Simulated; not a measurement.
**W: stress in a strained cell**

Aim: deform W (equal xx and yy strain of +2 %) and compute stress, forces and field gradients with LAPW, PAW and all-electron datasets made for the crystal.

Program: an electronic-structure code. Level of theory: DFT PBE, scalar-relativistic. These are calculated values, not measurements.

### Step 1. The system as given

Symmetry: Fm-3m, No. 225, cubic system. Conventional cell: a = 4.060 Å, b = 4.060 Å, c = 4.060 Å, α = 90.00°, β = 90.00°, γ = 90.00°. W (site symmetry m-3m) is surrounded by 12 W at 2.87 Å.

Coordinates:

```
CELL_PARAMETERS angstrom
0.00000 2.03000 2.03000
2.03000 0.00000 2.03000
2.03000 2.03000 0.00000
ATOMIC_POSITIONS crystal
W 0.00000 0.00000 0.00000
```

### Step 2. The deformed structure

Space group Fm-3m before, I4/mmm after.

### Step 3. Full-potential LAPW

Input file input.yaml:

```yaml
crystal:
  lattice:
    - [0.0, 2.0706, 2.03]
    - [2.0706, 0.0, 2.03]
    - [2.0706, 2.0706, 0.0]
  atoms:
    - { symbol: W, position: [0.0, 0.0, 0.0] }
kpoints:
  mp_grid: { grid: [14, 14, 14] }
  band_path:
    path:
      - [0.0, 0.0, 0.0]
      - [0.0, 0.5, 0.5]
      - [0.25, 0.75, 0.5]
      - [0.0, 0.5, 0.0]
      - [0.0, 0.0, 0.0]
      - [0.5, 0.5, 0.0]
      - [0.38005, 0.61995, 0.0]
      - [-0.38005, 0.38005, 0.0]
      - [0.0, 0.0, 0.0]
    npoints: 5
scf:
  occupations: { method: fermi_dirac, width: 0.05 }
hamiltonian:
  xc: pbe
  pseudopotentials: { kind: all_electron, lapw: { basis_error: 0.00025 } }
output:
  forces: true
  stress: true
  eigenvalues: true
```

Command:

```console
$ dft run input.yaml --threads 1 --pin off --max-ram 3072MiB --backend cpu --events-out ev --progress --plain --runs-dir out
```

Standard output (excerpt; [...] marks lines left out):

```text
LAPW: plane waves up to 8.681 Å⁻¹, error target 2.5e-4 eV per atom; small_component_spin mean_spin; W in spheres of 1.450 Å, 44 of its electrons in bands, Dirac shells []
[...]
Pseudopotentials: kind: all_electron
Pseudopotential: W, LAPW, valence charge 44, Koelling and Harmon's equation, gaussian nucleus
Functional definition: PBE
[...]
Crystal: 1 atoms, lattice volume = 17.407 Å³
Basis set: ecut = 287.14053871288377 eV, 181 PW (Γ), exchange–correlation at level 2
Bands: 27, of which v1, the nominal top of the filled ones, is band 22 counted from 1 (21 counted from 0)
Symmetry: 16 space group operations
Space group: I4/mmm (ITA 139), of the structure as read, at distance tolerance 2.6e-5 Å
k-points: 244 of 2744
[...]
SCF iter   1: F=—  HF=-439201.915105 eV  |F-HF|=—  |Δ(HF+E_count)|=         —  Δρ=3.09e-2  dr2=9.07e-2  ethr=2.05e-4  ⟨swp⟩=3.0  Hψ=40582  notcnv=0
[...]
the basis was enlarged: its passes take 1.4 MiB over the memory plan, 1 of 1 planned eigensolver slots
[...]
SCF iter   9: F=-439201.702724 eV  HF=-439201.702724 eV  |F-HF|=2.56e-9  |Δ(HF+E_count)|=   2.72e-8  Δρ=9.91e-6  dr2=1.43e-8  ethr=3.04e-10  ⟨swp⟩=2.0  Hψ=19400  notcnv=0
[...]
NSCF: frozen V_eff on 41 k-points
SCF converged after 9 iterations
Free energy (F): -439201.702724 eV
[...]
E sigma→0 (E₀):  -439201.697031 eV
Entropy (-TS):   -0.011386 eV (-11.386 meV/atom)
Fermi energy:    25.841916 eV
[...]
--- Forces (eV/Å), atoms counted from 1 ---
  atom   1  W     -0.00000000     0.00000000     0.00000000
[...]
--- Stress (GPa, compression-positive) ---
      -12.079594       0.000000       0.000000
        0.000000     -12.079594       0.000000
        0.000000       0.000000     -18.377875
  P = ⅓ Tr σ = -14.1790 GPa (-141.790 kbar)
--- Band table (eV; the first three rows and the last of 244) ---
[...]
```

Run time: 54 s. Hardware: 1 thread of Arm Neoverse V1, shared host; peak memory 0.56 GiB.

Read from it: pressure -14.18 GPa; no gap.

### Step 4. PAW on the default files

Input file input.yaml:

```yaml
crystal:
  lattice:
    - [0.0, 2.0706, 2.03]
    - [2.0706, 0.0, 2.03]
    - [2.0706, 2.0706, 0.0]
  atoms:
    - { symbol: W, position: [0.0, 0.0, 0.0] }
kpoints:
  mp_grid: { grid: [14, 14, 14] }
scf:
  occupations: { method: fermi_dirac, width: 0.05 }
hamiltonian:
  xc: pbe
  pseudopotentials: { kind: paw }
output:
  forces: true
  stress: true
  eigenvalues: true
  efg: { contact_densities: true }
```

Command:

```console
$ dft run input.yaml --threads 1 --pin off --max-ram 3072MiB --backend cpu --events-out ev --progress --plain --runs-dir out
```

Standard output (excerpt; [...] marks lines left out):

```text
W: output.efg is read without spin–orbit coupling, which moves field gradients at and beside such atoms by some per cent and up to a factor of two; PAW files take it under magnetization.noncollinear and magnetization.spin_orbit
[...]
Pseudopotentials: kind: paw
Pseudopotential: W, paw, valence charge 14, recommended cutoff 420 eV (normal)
[... 1 set-up line as earlier in the session ...]
[...]
Crystal: 1 atoms, lattice volume = 17.407 Å³
Basis set: ecut = 420 eV, 331 PW (Γ), exchange–correlation on 40×40×40 points (8 copies of the dense FFT grid, shifted against one another)
Bands: 11, of which v1, the nominal top of the filled ones, is band 7 counted from 1 (6 counted from 0)
[... 2 set-up lines as earlier in the session ...]
k-points: 244 of 2744
[...]
SCF converged after 6 iterations
Free energy (F): -10384.304751 eV
[...]
E sigma→0 (E₀):  -10384.299059 eV
Entropy (-TS):   -0.011384 eV (-11.384 meV/atom)
Fermi energy:    19.890776 eV
[...]
--- Forces (eV/Å), atoms counted from 1 ---
  atom   1  W      0.00000000     0.00000000     0.00000000
[...]
--- Stress (GPa, compression-positive) ---
      -12.206978       0.000000       0.000000
        0.000000     -12.206978      -0.000000
        0.000000       0.000000     -18.496947
  P = ⅓ Tr σ = -14.3036 GPa (-143.036 kbar)
--- PAW observables at the nuclei: V_zz in 10²¹ V/m², potentials from the cell's mean, atoms counted from 1 ---
  atom   1  W  V_zz =    +0.824395   η = 0.0000   by run symmetry: allowed
            electrostatic potential = -14818.394515 V   contact ρ = 8822098.398294 e/Å³
--- Band table (eV; the first three rows and the last of 244) ---
  k-point 0: bands = ["-53.8232", "-17.5671", "-17.5671", "-17.5491", "11.2124", "19.3115", "19.3115", "19.5516", "22.0805", "22.4353", "32.5952"]
[...]
```

It took 4.6 s on 1 thread of Arm Neoverse V1, shared host; peak memory 0.36 GiB.

Read from it: pressure -14.30 GPa; no gap; Vzz W 0.82 (η = 0.00) (10²¹ V/m²).

### Step 5. Datasets made for this crystal

input.yaml, as its differences from that of step 4:

```diff
@@ -13,3 +13,3 @@
   xc: pbe
-  pseudopotentials: { kind: paw }
+  pseudopotentials: { kind: all_electron, datasets: crystal }
 output:
```

Command:

```console
$ dft run input.yaml --threads 1 --pin off --max-ram 3072MiB --backend cpu --events-out ev --progress --plain --runs-dir out
```

Standard output (excerpt; [...] marks lines left out):

```text
[...]
W: output.efg is read without spin–orbit coupling, which moves field gradients at and beside such atoms by some per cent and up to a factor of two; PAW files take it under magnetization.noncollinear and magnetization.spin_orbit
[...]
[... 1 set-up line as earlier in the session ...]
Pseudopotential: W, paw, valence charge 28, recommended cutoff 300 eV (normal), Koelling and Harmon's equation, gaussian nucleus
[... 1 set-up line as earlier in the session ...]
[...]
Crystal: 1 atoms, lattice volume = 17.407 Å³
Basis set: ecut = 300 eV, 181 PW (Γ), exchange–correlation on 36×36×36 points (8 copies of the dense FFT grid, shifted against one another)
Bands: 7, of which v1, the nominal top of the filled ones, is band 3 counted from 1 (2 counted from 0)
[... 2 set-up lines as earlier in the session ...]
k-points: 244 of 2744
[...]
Fermi energy:    25.841904 eV
[...]
  The terms above E_closure are by the made datasets' own strengths, without shells solved beside the bands.
--- Forces (eV/Å), atoms counted from 1 ---
  atom   1  W      0.00000000     0.00000000    -0.00000000
[...]
--- Stress (GPa, compression-positive) ---
      -12.077955       0.000000       0.000000
        0.000000     -12.077955      -0.000000
        0.000000       0.000000     -18.375619
  P = ⅓ Tr σ = -14.1772 GPa (-141.772 kbar)
  It holds what live shells' own plane waves past their cutoff add
--- PAW observables at the nuclei: V_zz in 10²¹ V/m², potentials from the cell's mean, atoms counted from 1 ---
  atom   1  W  V_zz =    +0.770289   η = 0.0000   by run symmetry: allowed
            electrostatic potential = -14818.426763 V   contact ρ = 8817761.695626 e/Å³
--- Band table (eV; the first three rows and the last of 244) ---
  k-point 0: bands = ["17.1602", "25.2625", "25.2625", "25.5028", "28.0328"]
[...]
```

Wall time 12 s (1 thread of Arm Neoverse V1, shared host); peak memory 0.46 GiB.

This run gives: pressure -14.18 GPa; no gap; Vzz W 0.77 (η = 0.00) (10²¹ V/m²).

### Step 6. Side by side

Stress (GPa, compression positive):

```
          method      xx      yy      zz    yz    xz    xy
            LAPW  -12.08  -12.08  -18.38  0.00  0.00  0.00
             PAW  -12.21  -12.21  -18.50  0.00  0.00  0.00
crystal datasets  -12.08  -12.08  -18.38  0.00  0.00  0.00
```

| method | pressure (GPa) | Vzz W (10²¹ V/m²) | SCF cycles, all passes |
| --- | --- | --- | --- |
| LAPW | -14.18 | – | 9 |
| PAW | -14.30 | 0.82 | 6 |
| crystal datasets | -14.18 | 0.77 | 7 |

### Step 7. What came out

| quantity | value |
| --- | --- |
| pressure | LAPW -14.18, PAW -14.30, crystal datasets -14.18 GPa |
| largest shear or deviatoric stress (LAPW) | 4.20 GPa |

The largest part of the stress beyond the pressure is 4.20 GPa in size, in the zz component. No run of the undeformed cell stands beside it, so the pressure holds what the given cell had before the change. PAW: stress within 0.13 GPa of LAPW. Crystal datasets: stress within 0.01 GPa of LAPW. Spin-orbit coupling is left out, though the cell holds W; in elements this heavy it can shift bands and gaps by tenths of an eV.
